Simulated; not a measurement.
# [Ni(MeOH)6]2+ (C₆H₂₄NiO₆ (+2)) (triplet): single points with varied inputs, part 2 of 2

Gaussian basis; the settings change from run to run. The steps go on from the part before.

### 4 wB97X/STO-3G

This run has coordinates scaled by 1.25.

The input, in.yaml:

```yaml
crystal:
  periodic: [false, false, false]
  atoms:
    - {symbol: Ni, position_ang: [0.011211, -0.295245, -0.277209]}
    - {symbol: O, position_ang: [0.279225, -0.103660, 2.294431]}
    - {symbol: C, position_ang: [1.553723, 0.915290, 3.088448]}
    - {symbol: H, position_ang: [0.129824, -1.120461, 2.954003]}
    - {symbol: H, position_ang: [1.261733, 1.057077, 4.433924]}
    - {symbol: H, position_ang: [1.510395, 2.156132, 2.486599]}
    - {symbol: H, position_ang: [2.813229, 0.360502, 2.930308]}
    - {symbol: O, position_ang: [-0.583542, -0.654848, -2.804608]}
    - {symbol: C, position_ang: [-1.475787, 0.528748, -3.848385]}
    - {symbol: H, position_ang: [0.273679, -1.206887, -3.479135]}
    - {symbol: H, position_ang: [-0.651078, 1.562523, -4.269839]}
    - {symbol: H, position_ang: [-2.517940, 1.029270, -3.092042]}
    - {symbol: H, position_ang: [-1.997531, -0.115780, -4.957793]}
    - {symbol: O, position_ang: [2.535270, 0.117502, -0.717937]}
    - {symbol: C, position_ang: [3.459096, 1.642781, -1.033789]}
    - {symbol: H, position_ang: [3.121204, -0.829280, -1.219490]}
    - {symbol: H, position_ang: [4.747914, 1.528298, -0.540106]}
    - {symbol: H, position_ang: [2.808207, 2.655142, -0.358599]}
    - {symbol: H, position_ang: [3.502705, 1.934766, -2.388906]}
    - {symbol: O, position_ang: [-2.504396, -0.855486, 0.010661]}
    - {symbol: C, position_ang: [-3.483356, -1.191962, 1.495830]}
    - {symbol: H, position_ang: [-2.993434, -1.434358, -0.947350]}
    - {symbol: H, position_ang: [-4.808288, -0.853821, 1.276915]}
    - {symbol: H, position_ang: [-2.978236, -0.393368, 2.502090]}
    - {symbol: H, position_ang: [-3.398655, -2.526178, 1.866471]}
    - {symbol: O, position_ang: [-0.427822, 2.258594, -0.294406]}
    - {symbol: C, position_ang: [-1.811475, 3.031247, 0.590485]}
    - {symbol: H, position_ang: [-0.259747, 2.854191, -1.347222]}
    - {symbol: H, position_ang: [-1.616420, 4.400211, 0.649616]}
    - {symbol: H, position_ang: [-1.804779, 2.520605, 1.872345]}
    - {symbol: H, position_ang: [-3.021457, 2.747485, -0.021201]}
    - {symbol: O, position_ang: [0.759369, -2.802023, -0.402952]}
    - {symbol: C, position_ang: [1.707834, -3.674250, 0.871989]}
    - {symbol: H, position_ang: [-0.042580, -3.579831, -0.898969]}
    - {symbol: H, position_ang: [0.899577, -4.075062, 1.926236]}
    - {symbol: H, position_ang: [2.677549, -2.800203, 1.323052]}
    - {symbol: H, position_ang: [2.324819, -4.787674, 0.326509]}
basis:
  gaussian: {orbitals: STO-3G}
total_charge: 2
magnetization: {spin_polarized: true, initial_magnetization: 2}
hamiltonian: {xc: {name: wB97X}}
scf: {omitted_lower_state_checks: [starts]}
output: {forces: true}
```

Started as:

```console
> dft run in.yaml --threads 2 --pin off --events-out ev --progress --plain --max-ram 31744MiB --backend cuda --devices 0, --max-vram 18GiB
```

What it wrote, cut to the lines that bear on the results:

```text
Functional definition: wB97X
  name "wB97X"
  cite "Chai & Head-Gordon, J. Chem. Phys. 128, 084106 (2008) doi:10.1063/1.2834918"
  cite "Becke, J. Chem. Phys. 107, 8554 (1997) doi:10.1063/1.475007"
[...]
  # The coefficients of nought are those of the uniform gas.
[...]
      + exact_x_lr(omega)
[...]
      + integral(e_c_pw_opposite_spin*poly(b97_u_opposite, 1, cos1, cos2, cos3, cos4))
[...]
1332 factors; integrals over basis functions are off by at most 1.7e-4 eV
520 factors; integrals over basis functions are off by at most 2.4e-6 eV
[...]
mean field -59182.58207048 eV, -2174.9197756952 hartree, gradient 1.1e-9 eV, S^2 3.008013; 0 other end points of the search recorded, 0 dependent functions left out
[...]
reference -59182.58202234 eV, -2174.9197739261 hartree; 68, 66 occupied and 34, 36 virtual orbitals, 1332 factors
Total energy: -59182.58202234 eV, -2174.9197739261 hartree
[...]
Atom 28 at    -1.616420     4.400211     0.649616 Å, force    -0.595611    -5.904372    -0.458993 eV/Å
Atom 29 at    -1.804779     2.520605     1.872345 Å, force     0.248942     1.961094    -5.622894 eV/Å
Atom 30 at    -3.021457     2.747485    -0.021201 Å, force     5.317559     1.074659     2.397864 eV/Å
Atom 31 at     0.759369    -2.802023    -0.402952 Å, force    -0.547214    -4.348085     1.473673 eV/Å
Atom 32 at     1.707834    -3.674250     0.871989 Å, force     0.190458    -0.449681     0.282468 eV/Å
Atom 33 at    -0.042580    -3.579831    -0.898969 Å, force     3.877419     3.359239     2.935637 eV/Å
Atom 34 at     0.899577    -4.075062     1.926236 Å, force     3.223506     1.851125    -4.637019 eV/Å
Atom 35 at     2.677549    -2.800203     1.323052 Å, force    -4.331952    -3.508141    -2.135939 eV/Å
Atom 36 at     2.324819    -4.787674     0.326509 Å, force    -2.804518     4.847151     2.042469 eV/Å
Dipole moment:     0.004543    -0.119424    -0.101361 e Å
Checks for a lower state left out: starts
```

Wall time 46 s (1 × H100 (card shared with other runs) with 2 threads of AMD EPYC 7R13, shared host); peak host memory 1.3 GiB.

Largest force 5.972 eV/Å, ⟨S²⟩ 3.008. The spin excess of 1.01 shows a contaminated determinant.

### 5 wB97X/def2-mTZVP

Options: a grid of angular degree 23, a point charge of 2.00 e beside it, the search for lower states set to off.

The input, in.yaml:

```yaml
crystal:
  periodic: [false, false, false]
  atoms:
    - {symbol: Ni, position_ang: [0.008968, -0.236196, -0.221767]}
    - {symbol: O, position_ang: [0.223380, -0.082928, 1.835544]}
    - {symbol: C, position_ang: [1.242978, 0.732232, 2.470759]}
    - {symbol: H, position_ang: [0.103860, -0.896369, 2.363203]}
    - {symbol: H, position_ang: [1.009386, 0.845661, 3.547139]}
    - {symbol: H, position_ang: [1.208316, 1.724906, 1.989279]}
    - {symbol: H, position_ang: [2.250583, 0.288401, 2.344246]}
    - {symbol: O, position_ang: [-0.466833, -0.523878, -2.243686]}
    - {symbol: C, position_ang: [-1.180629, 0.422998, -3.078708]}
    - {symbol: H, position_ang: [0.218943, -0.965510, -2.783308]}
    - {symbol: H, position_ang: [-0.520862, 1.250019, -3.415871]}
    - {symbol: H, position_ang: [-2.014352, 0.823416, -2.473634]}
    - {symbol: H, position_ang: [-1.598025, -0.092624, -3.966234]}
    - {symbol: O, position_ang: [2.028216, 0.094002, -0.574349]}
    - {symbol: C, position_ang: [2.767277, 1.314225, -0.827031]}
    - {symbol: H, position_ang: [2.496963, -0.663424, -0.975592]}
    - {symbol: H, position_ang: [3.798331, 1.222638, -0.432085]}
    - {symbol: H, position_ang: [2.246565, 2.124114, -0.286879]}
    - {symbol: H, position_ang: [2.802164, 1.547813, -1.911125]}
    - {symbol: O, position_ang: [-2.003517, -0.684389, 0.008529]}
    - {symbol: C, position_ang: [-2.786685, -0.953569, 1.196664]}
    - {symbol: H, position_ang: [-2.394748, -1.147487, -0.757880]}
    - {symbol: H, position_ang: [-3.846631, -0.683057, 1.021532]}
    - {symbol: H, position_ang: [-2.382588, -0.314695, 2.001672]}
    - {symbol: H, position_ang: [-2.718924, -2.020943, 1.493177]}
    - {symbol: O, position_ang: [-0.342258, 1.806875, -0.235525]}
    - {symbol: C, position_ang: [-1.449180, 2.424998, 0.472388]}
    - {symbol: H, position_ang: [-0.207798, 2.283353, -1.077777]}
    - {symbol: H, position_ang: [-1.293136, 3.520169, 0.519693]}
    - {symbol: H, position_ang: [-1.443823, 2.016484, 1.497876]}
    - {symbol: H, position_ang: [-2.417165, 2.197988, -0.016961]}
    - {symbol: O, position_ang: [0.607496, -2.241618, -0.322362]}
    - {symbol: C, position_ang: [1.366267, -2.939400, 0.697591]}
    - {symbol: H, position_ang: [-0.034064, -2.863865, -0.719175]}
    - {symbol: H, position_ang: [0.719661, -3.260050, 1.540989]}
    - {symbol: H, position_ang: [2.142039, -2.240162, 1.058442]}
    - {symbol: H, position_ang: [1.859855, -3.830139, 0.261207]}
basis:
  gaussian: {orbitals: def2-mTZVP, final_grid: {core_spheres: 8, valence_spheres: 7, degree: 23}, point_charges: [{charge: 2.00, position_ang: [6.893, 0.217, -0.579]}]}
total_charge: 2
magnetization: {spin_polarized: true, initial_magnetization: 2}
hamiltonian: {xc: {name: wB97X}}
scf: {lower_state_search: off}
output: {forces: true}
```

Same command.

What it wrote, cut to the lines that bear on the results:

```text
Functional definition: wB97X
  name "wB97X"
  cite "Chai & Head-Gordon, J. Chem. Phys. 128, 084106 (2008) doi:10.1063/1.2834918"
  cite "Becke, J. Chem. Phys. 107, 8554 (1997) doi:10.1063/1.475007"
[...]
  # The coefficients of nought are those of the uniform gas.
[...]
      + exact_x_lr(omega)
[...]
      + integral(e_c_pw_opposite_spin*poly(b97_u_opposite, 1, cos1, cos2, cos3, cos4))
[...]
3556 factors; integrals over basis functions are off by at most 1.1e-3 eV
1043 factors; integrals over basis functions are off by at most 5.5e-6 eV
[...]
mean field -59920.84309817 eV, -2202.0503680517 hartree, gradient 9.3e-6 eV, S^2 2.002880; 0 other end points of the search recorded, 0 dependent functions left out
[...]
reference -59920.84303233 eV, -2202.0503656318 hartree; 68, 66 occupied and 295, 297 virtual orbitals, 3556 factors
Total energy: -59920.84303233 eV, -2202.0503656318 hartree
[...]
Atom 29 at    -1.443823     2.016484     1.497876 Å, force    -0.012841     0.203990    -0.535589 eV/Å
Atom 30 at    -2.417165     2.197988    -0.016961 Å, force     0.607075     0.091522     0.226177 eV/Å
Atom 31 at     0.607496    -2.241618    -0.322362 Å, force    -0.137145    -0.406371    -0.098999 eV/Å
Atom 32 at     1.366267    -2.939400     0.697591 Å, force     0.230705    -0.473961     0.334481 eV/Å
Atom 33 at    -0.034064    -2.863865    -0.719175 Å, force     0.306870     0.321248     0.231113 eV/Å
Atom 34 at     0.719661    -3.260050     1.540989 Å, force     0.366552     0.209922    -0.506003 eV/Å
Atom 35 at     2.142039    -2.240162     1.058442 Å, force    -0.427941    -0.270991    -0.110435 eV/Å
Atom 36 at     1.859855    -3.830139     0.261207 Å, force    -0.342979     0.470447     0.225028 eV/Å
Dipole moment:    -0.834145    -0.376443    -0.280196 e Å
Checks for a lower state left out: stability, starts, cluster_reference, orbital_swaps, neighbouring_geometries, increment
```

It took 6.5 s on 1 × H100 (card shared with other runs) with 2 threads of AMD EPYC 7R13, shared host; peak host memory 1.3 GiB.

Largest force 1.380 eV/Å, ⟨S²⟩ 2.003.

### 6 The runs in one table

```
           level  charge  multiplicity               geometry  functions  energy (eV)   time
       B97/6-31G       3             2                relaxed        185   -59888.985   11 s
    SVWN5/6-31G*       3             2                 scaled        264   -59959.668   13 s
    wB97X/STO-3G       2             3                 scaled        102   -59182.582   46 s
wB97X/def2-mTZVP       2             3  relaxed, point charge        363   -59920.843  6.5 s
```

### 7 What came out

The summary covers parts 1 to 2.

| quantity | value |
| --- | --- |
| runs | 4 |
| quickest | wB97X/def2-mTZVP, 6.5 s |
| slowest | wB97X/STO-3G, 46 s |

**Reading.** The runs differ in state or geometry as well as level, so their energies can't be set against each other. wB97X/STO-3G took 7 times as long as wB97X/def2-mTZVP. The jobs differ in tasks and options as well as level.
